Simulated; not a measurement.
# BaZn: stiffness from strained cells

How stiff is the crystal, and how unevenly? Runs: cell and atoms relaxed (PAW); reference run (PAW); cell relaxed at 10 GPa (PAW); at 10 GPa (PAW); strain amplitude 0.0002 (PAW).

Program: an electronic-structure code. Level of theory: DFT r²SCAN, frozen-core PAW, scalar-relativistic unless said. These are calculated values, not measurements.

1 further run of the same task is left out (set aside as unsound or not needed). Runs told in other sessions of the task aren't counted.

**1. Starting point**

Symmetry: Pm-3m, No. 221, cubic system. The conventional cell has a = 4.079 Å, b = 4.079 Å, c = 4.079 Å, α = 90.00°, β = 90.00°, γ = 90.00°. Around Ba (site symmetry m-3m) lie 8 Zn at 3.53 Å. Zn (site symmetry m-3m) is surrounded by 8 Ba at 3.53 Å.

Structure file:

```cif
data_structure
_symmetry_space_group_name_H-M 'Pm-3m'
_symmetry_Int_Tables_number 221
_cell_length_a 4.0785
_cell_length_b 4.0785
_cell_length_c 4.0785
_cell_angle_alpha 90.000
_cell_angle_beta 90.000
_cell_angle_gamma 90.000
_cell_volume 67.84
loop_
_atom_site_label
_atom_site_type_symbol
_atom_site_symmetry_multiplicity
_atom_site_Wyckoff_symbol
_atom_site_fract_x
_atom_site_fract_y
_atom_site_fract_z
_atom_site_occupancy
Ba1 Ba 1 a 0.00000 0.00000 0.00000 1
Zn1 Zn 1 b 0.50000 0.50000 0.50000 1
```

Cartesian axes are those of the input's lattice vectors. The structure goes back to a database entry.

**2. Cell and atoms relaxed, PAW**

input.yaml reads:

```yaml
crystal:
  lattice:
    - [4.07851334, 0.0, 0.0]
    - [0.0, 4.07851334, 0.0]
    - [0.0, 0.0, 4.07851334]
  atoms:
    - { symbol: Ba, position: [0.0, 0.0, 0.0] }
    - { symbol: Zn, position: [0.5, 0.5, 0.5] }
kpoints:
  mp_grid: { grid: [10, 10, 10] }
scf:
  occupations: { method: fermi_dirac, width: 0.1 }
hamiltonian:
  xc: r2scan
  pseudopotentials: { kind: paw }
relax:
  f_tol: 0.002
  max_steps: 80
  cell: {}
output:
  forces: true
  stress: true
  write_density: true
  write_potential: true
  elf: true
  volumetric_format: npy
```

Launch:

```
> dft run input.yaml --threads 1 --pin off --max-ram 2560MiB --backend cpu --events-out ev --progress --plain --runs-dir out
```

Standard output, shortened:

```text
[...]
Pseudopotentials: kind: paw
Pseudopotential: Ba, paw, valence charge 10, recommended cutoff 500 eV (meta_gga), Ba.paw
Pseudopotential: Zn, paw, valence charge 12, recommended cutoff 500 eV (meta_gga), Zn.paw
Functional definition: r2SCAN
[...]
Crystal: 2 atoms, lattice volume = 67.843 Å³
Basis set: ecut = 500 eV, 1743 PW (Γ), exchange–correlation on 120×120×120 points (64 copies of the dense FFT grid, shifted against one another)
Bands: 15, of which v1, the nominal top of the filled ones, is band 11 counted from 1 (10 counted from 0)
Symmetry: 48 space group operations
Space group: Pm-3m (ITA 221), of the structure as read, at distance tolerance 4.1e-5 Å
k-points: 56 of 1000
[...]
  k-point 0: bands = ["-21.4716", "-6.0548", "-6.0548", "-6.0548", "0.5506", "0.5506", "0.6250", "0.6250", "0.6250", "2.2422", "8.5848", "8.5848", "11.5841", "11.5841", "11.5841"]
[...]
--- Relaxed structure (2 steps of the walk, 2 accepted, 1 SCFs on fresh bases) ---
  F+E_penalty+E_count = -9290.47380295 eV   max|allowed force component| = 2.235e-30 eV/Å   (the final SCF, on the basis selected at the relaxed cell)
  cell:  # Å, volume = 67.9445 Å³
    - [4.08054427090491, -1.6049416203226965e-35, -1.6049416203226965e-35]
    - [1.6049416203226965e-35, 4.08054427090491, -8.024708101613482e-36]
    - [1.6049416203226965e-35, -8.024708101613482e-36, 4.08054427090491]
  atoms:
    - { symbol: Ba, position: [-1.5709099088952725e-88, 2.4594464430553645e-37, 3.0743080538192056e-38] }
    - { symbol: Zn, position: [0.5, 0.5, 0.5] }
```

Run time: 30 s. Hardware: 1 thread of Arm Neoverse V1, shared host; peak memory 0.5 GiB.

Relaxation path:

```tsv
step	energy from step 1 (eV/cell)	largest force component (eV/Å)	pressure (GPa)	volume (Å³)
1	0.0000	0.0000	0.06	67.84
2	0.0000	0.0000	0.03	67.94
3	0.0000	0.0000	0.03	67.94
```

Step 1 is the start. Step 3 repeats the geometry before on a plane-wave basis chosen anew for that cell, so the energy can jump there without any move; the table keeps such jumps.

| input's cell | before | after | change |
| --- | --- | --- | --- |
| a (Å) | 4.079 | 4.081 | +0.0 % |
| b (Å) | 4.079 | 4.081 | +0.0 % |
| c (Å) | 4.079 | 4.081 | +0.0 % |
| volume (Å³/atom) | 33.92 | 33.97 | +0.1 % |

(Part 1 of 4 ends here.)
